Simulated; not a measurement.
# TiZn3: stress in a strained cell

Aim: deform TiZn3 (equal xy, yz and zx engineering shear strains of +2 %) and compute stress, forces and field gradients with LAPW, PAW and all-electron datasets made for the crystal.

Method: DFT LDA, scalar-relativistic.

**1. Starting point**

It takes space group Pm-3m (No. 221, cubic). The conventional cell has a = 3.932 Å, b = 3.932 Å, c = 3.932 Å, α = 90.00°, β = 90.00°, γ = 90.00°. Ti (site symmetry m-3m) is surrounded by 12 Zn at 2.78 Å. Zn (site symmetry 4/mmm) has 4 Ti at 2.78 Å and 8 Zn at 2.78 Å in its first shell of neighbours.

As a file:

```cif
data_structure
_symmetry_space_group_name_H-M 'Pm-3m'
_symmetry_Int_Tables_number 221
_cell_length_a 3.9322
_cell_length_b 3.9322
_cell_length_c 3.9322
_cell_angle_alpha 90.000
_cell_angle_beta 90.000
_cell_angle_gamma 90.000
_cell_volume 60.80
loop_
_atom_site_label
_atom_site_type_symbol
_atom_site_symmetry_multiplicity
_atom_site_Wyckoff_symbol
_atom_site_fract_x
_atom_site_fract_y
_atom_site_fract_z
_atom_site_occupancy
Ti1 Ti 1 a 0.00000 0.00000 0.00000 1
Zn1 Zn 3 c 0.00000 0.50000 0.50000 1
```

The file gives the conventional cell by its symmetry; the runs use the cell typed in the input.

Atoms are numbered in the order of the input: Ti1, Zn2, Zn3, Zn4.

**2. The deformed structure**

Space group Pm-3m before, R-3m after.

**3. All-electron LAPW**

File input.yaml:

```yaml
crystal:
  lattice:
    - [3.9322, 0.039322, 0.039322]
    - [0.039322, 3.9322, 0.039322]
    - [0.039322, 0.039322, 3.9322]
  atoms:
    - { symbol: Ti, position: [0.0, 0.0, 0.0] }
    - { symbol: Zn, position: [0.0, 0.5, 0.5] }
    - { symbol: Zn, position: [0.5, 0.0, 0.5] }
    - { symbol: Zn, position: [0.5, 0.5, 0.0] }
kpoints:
  mp_grid: { grid: [9, 9, 9] }
  band_path:
    path:
      - [0.0, 0.0, 0.0]
      - [0.5, 0.5, 0.5]
      - [0.5193194925, 0.4806805075, 0.5]
      - [0.5, -0.4806805075, 0.4806805075]
      - [0.5, 0.0, 0.0]
      - [0.0, 0.0, 0.0]
      - [0.4903402537, -0.4903402537, 0.0]
      - [0.5096597463, 0.0, 0.4903402537]
      - [0.5, 0.0, 0.5]
    npoints: 5
scf:
  occupations: { method: fermi_dirac, width: 0.05 }
hamiltonian:
  xc: lda
  pseudopotentials: { kind: all_electron, lapw: { basis_error: 0.001 } }
output:
  forces: true
  stress: true
  eigenvalues: true
```

Run with:

```console
$ dft run input.yaml --threads 1 --pin off --max-ram 4096MiB --backend cpu --events-out ev --progress --plain --runs-dir out
```

Log (excerpt; [...] marks lines left out):

```text
LAPW: plane waves up to 8.027 Å⁻¹, error target 1.0e-3 eV per atom; small_component_spin mean_spin; Ti in spheres of 1.376 Å, 12 of its electrons in bands, Dirac shells []; Zn in spheres of 1.376 Å, 20 of its electrons in bands, Dirac shells []
[...]
Pseudopotentials: kind: all_electron
Pseudopotential: Ti, LAPW, valence charge 12, Koelling and Harmon's equation, gaussian nucleus
Pseudopotential: Zn, LAPW, valence charge 20, Koelling and Harmon's equation, gaussian nucleus
Functional definition: SPW92
[...]
Crystal: 4 atoms, lattice volume = 60.782 Å³
Basis set: ecut = 245.50702033926066 eV, 503 PW (Γ), exchange–correlation at level 2
Bands: 44, of which v1, the nominal top of the filled ones, is band 36 counted from 1 (35 counted from 0)
Symmetry: 12 space group operations
Space group: R-3m (ITA 166), of the structure as read, at distance tolerance 3.9e-5 Å
k-points: 85 of 729
[...]
SCF iter   1: F=—  HF=-169586.986229 eV  |F-HF|=—  |Δ(HF+E_count)|=         —  Δρ=3.00e-2  dr2=1.44e0  ethr=2.01e-3  ⟨swp⟩=2.0  Hψ=24049  notcnv=0
[...]
the basis was enlarged: its passes take 95.5 KiB over the memory plan, 1 of 1 planned eigensolver slots
[...]
SCF iter  10: F=-169585.877888 eV  HF=-169585.877888 eV  |F-HF|=5.61e-8  |Δ(HF+E_count)|=   2.20e-7  Δρ=8.01e-6  dr2=6.91e-8  ethr=1.26e-9  ⟨swp⟩=2.0  Hψ=10928  notcnv=0
[...]
NSCF: frozen V_eff on 41 k-points
SCF converged after 10 iterations
Free energy (F): -169585.877888 eV
[...]
E sigma→0 (E₀):  -169585.863539 eV
Entropy (-TS):   -0.028699 eV (-7.175 meV/atom)
Fermi energy:    13.561881 eV
[...]
--- Forces (eV/Å), atoms counted from 1 ---
  atom   1  Ti    -0.00000000     0.00000000     0.00000000
  atom   2  Zn    -0.00000000     0.00000000     0.00000000
  atom   3  Zn    -0.00000000     0.00000000     0.00000000
  atom   4  Zn    -0.00000000     0.00000000     0.00000000
[...]
--- Stress (GPa, compression-positive) ---
       -9.772882      -1.301112      -1.301112
       -1.301112      -9.772882      -1.301112
       -1.301112      -1.301112      -9.772882
  P = ⅓ Tr σ = -9.7729 GPa (-97.729 kbar)
--- Band table (eV; the first three rows and the last of 85) ---
[...]
```

Wall time 73 s (1 thread of Intel Xeon at 2.70GHz, shared host); peak memory 0.71 GiB.

In short: pressure -9.77 GPa; no gap.

**4. PAW with frozen cores**

File input.yaml:

```yaml
crystal:
  lattice:
    - [3.9322, 0.039322, 0.039322]
    - [0.039322, 3.9322, 0.039322]
    - [0.039322, 0.039322, 3.9322]
  atoms:
    - { symbol: Ti, position: [0.0, 0.0, 0.0] }
    - { symbol: Zn, position: [0.0, 0.5, 0.5] }
    - { symbol: Zn, position: [0.5, 0.0, 0.5] }
    - { symbol: Zn, position: [0.5, 0.5, 0.0] }
kpoints:
  mp_grid: { grid: [9, 9, 9] }
scf:
  occupations: { method: fermi_dirac, width: 0.05 }
hamiltonian:
  xc: lda
  pseudopotentials: { kind: paw }
output:
  forces: true
  stress: true
  eigenvalues: true
  efg: { contact_densities: true }
```

Run with:

```console
$ dft run input.yaml --threads 1 --pin off --max-ram 4096MiB --backend cpu --events-out ev --progress --plain --runs-dir out
```

Log (excerpt; [...] marks lines left out):

```text
[...]
Pseudopotentials: kind: paw
Pseudopotential: Ti, paw, valence charge 12, recommended cutoff 420 eV (normal)
Pseudopotential: Zn, paw, valence charge 12, recommended cutoff 420 eV (normal)
[... 1 set-up line as earlier in the session ...]
[...]
Crystal: 4 atoms, lattice volume = 60.782 Å³
Basis set: ecut = 420 eV, 1201 PW (Γ)
Bands: 29, of which v1, the nominal top of the filled ones, is band 24 counted from 1 (23 counted from 0)
[... 2 set-up lines as earlier in the session ...]
k-points: 85 of 729
[...]
SCF iter   1: F=—  HF=-12189.820791 eV  |F-HF|=—  |Δ(HF+E_count)|=         —  Δρ=1.29e-2  dr2=1.51e-1  ethr=1.77e-3  ⟨swp⟩=5.9  Hψ=11049  notcnv=0
[...]
SCF iter   7: F=-12189.796820 eV  HF=-12189.796821 eV  |F-HF|=3.33e-8  |Δ(HF+E_count)|=   7.74e-7  Δρ=1.19e-5  dr2=8.06e-8  ethr=2.08e-10  ⟨swp⟩=3.2  Hψ=11073  notcnv=0
[...]
--- Stress (GPa, compression-positive) ---
       -9.763057      -1.302033      -1.302033
       -1.302033      -9.763057      -1.302033
       -1.302033      -1.302033      -9.763057
  P = ⅓ Tr σ = -9.7631 GPa (-97.631 kbar)
--- PAW observables at the nuclei: V_zz in 10²¹ V/m², potentials from the cell's mean, atoms counted from 1 ---
  atom   1  Ti V_zz =    +0.804659   η = 0.0000   by run symmetry: allowed
            electrostatic potential = -2530.795341 V   contact ρ = 56415.386118 e/Å³
  atom   2  Zn V_zz =    +4.105907   η = 0.1187   by run symmetry: allowed
            electrostatic potential = -3947.004324 V   contact ρ = 165760.222892 e/Å³
  atom   3  Zn V_zz =    +4.105907   η = 0.1187   by run symmetry: allowed
            electrostatic potential = -3947.004324 V   contact ρ = 165760.222892 e/Å³
  atom   4  Zn V_zz =    +4.105907   η = 0.1187   by run symmetry: allowed
            electrostatic potential = -3947.004324 V   contact ρ = 165760.222892 e/Å³
--- Band table (eV; the first three rows and the last of 85) ---
[... band rows left out ...]
[...]
```

Run time: 8.8 s. Hardware: 1 thread of Intel Xeon at 2.70GHz, shared host; peak memory 0.48 GiB.

Result: pressure -9.76 GPa; no gap; Vzz Ti1 0.80 (η = 0.00), Zn2 4.11 (η = 0.12) (10²¹ V/m²).

**5. Datasets made for this crystal**

Edit input.yaml of step 4 so:

```diff
@@ -16,3 +16,3 @@
   xc: lda
-  pseudopotentials: { kind: paw }
+  pseudopotentials: { kind: all_electron, datasets: crystal }
 output:
```

Run with:

```console
$ dft run input.yaml --threads 1 --pin off --max-ram 4096MiB --backend cpu --events-out ev --progress --plain --runs-dir out
```

Log (excerpt; [...] marks lines left out):

```text
[...]
band count auto-derived: 25 (N_el = 40.0; filled up to band 20; 24 by the electrons, moments and atoms)
[...]
[... 1 set-up line as earlier in the session ...]
Pseudopotential: Ti, paw, valence charge 12, recommended cutoff 240 eV (normal), Koelling and Harmon's equation, gaussian nucleus
Pseudopotential: Zn, paw, valence charge 12, recommended cutoff 240 eV (normal), Koelling and Harmon's equation, gaussian nucleus
[... 1 set-up line as earlier in the session ...]
[...]
Crystal: 4 atoms, lattice volume = 60.782 Å³
Basis set: ecut = 240 eV, 497 PW (Γ)
Bands: 25, of which v1, the nominal top of the filled ones, is band 20 counted from 1 (19 counted from 0)
[... 2 set-up lines as earlier in the session ...]
k-points: 85 of 729
[...]
       -1.301710      -9.771128      -1.301710
       -1.301710      -1.301710      -9.771128
  P = ⅓ Tr σ = -9.7711 GPa (-97.711 kbar)
  It holds what live shells' own plane waves past their cutoff add
--- PAW observables at the nuclei: V_zz in 10²¹ V/m², potentials from the cell's mean, atoms counted from 1 ---
  atom   1  Ti V_zz =    +0.813258   η = 0.0000   by run symmetry: allowed
            electrostatic potential = -2527.782926 V   contact ρ = 56461.924601 e/Å³
  atom   2  Zn V_zz =    +4.089721   η = 0.1158   by run symmetry: allowed
            electrostatic potential = -3943.684751 V   contact ρ = 165828.799289 e/Å³
  atom   3  Zn V_zz =    +4.089721   η = 0.1158   by run symmetry: allowed
            electrostatic potential = -3943.684752 V   contact ρ = 165828.799290 e/Å³
  atom   4  Zn V_zz =    +4.089721   η = 0.1158   by run symmetry: allowed
            electrostatic potential = -3943.684752 V   contact ρ = 165828.799290 e/Å³
--- Band table (eV; the first three rows and the last of 85) ---
[... band rows left out ...]
[...]
```

It took 23 s on 1 thread of Intel Xeon at 2.70GHz, shared host; peak memory 0.69 GiB.

In short: pressure -9.77 GPa; no gap; Vzz Ti1 0.81 (η = 0.00), Zn2 4.09 (η = 0.12) (10²¹ V/m²).

**6. Side by side**

Stress (GPa, compression positive):

| method | xx | yy | zz | yz | xz | xy |
| --- | --- | --- | --- | --- | --- | --- |
| LAPW | -9.77 | -9.77 | -9.77 | -1.30 | -1.30 | -1.30 |
| PAW | -9.76 | -9.76 | -9.76 | -1.30 | -1.30 | -1.30 |
| crystal datasets | -9.77 | -9.77 | -9.77 | -1.30 | -1.30 | -1.30 |

```
          method  pressure (GPa)  Vzz Ti1 (10²¹ V/m²)  Vzz Zn2 (10²¹ V/m²)  SCF cycles, by the record's count
            LAPW           -9.77                    –                    –                                 10
             PAW           -9.76                 0.80                 4.11                                  7
crystal datasets           -9.77                 0.81                 4.09                                 11
```

**7. What came out**

| quantity | value |
| --- | --- |
| pressure | LAPW -9.77, PAW -9.76, crystal datasets -9.77 GPa |
| largest shear or deviatoric stress (LAPW) | 1.30 GPa |

The largest part of the stress beyond the pressure is 1.30 GPa in size; the atoms are carried along and not relaxed. No run of the undeformed cell stands beside it, so pressure and stress hold what the given cell had before the change, as far as its symmetry allows. PAW: stress within 0.01 GPa of LAPW. Crystal datasets: stress within 0.01 GPa of LAPW.
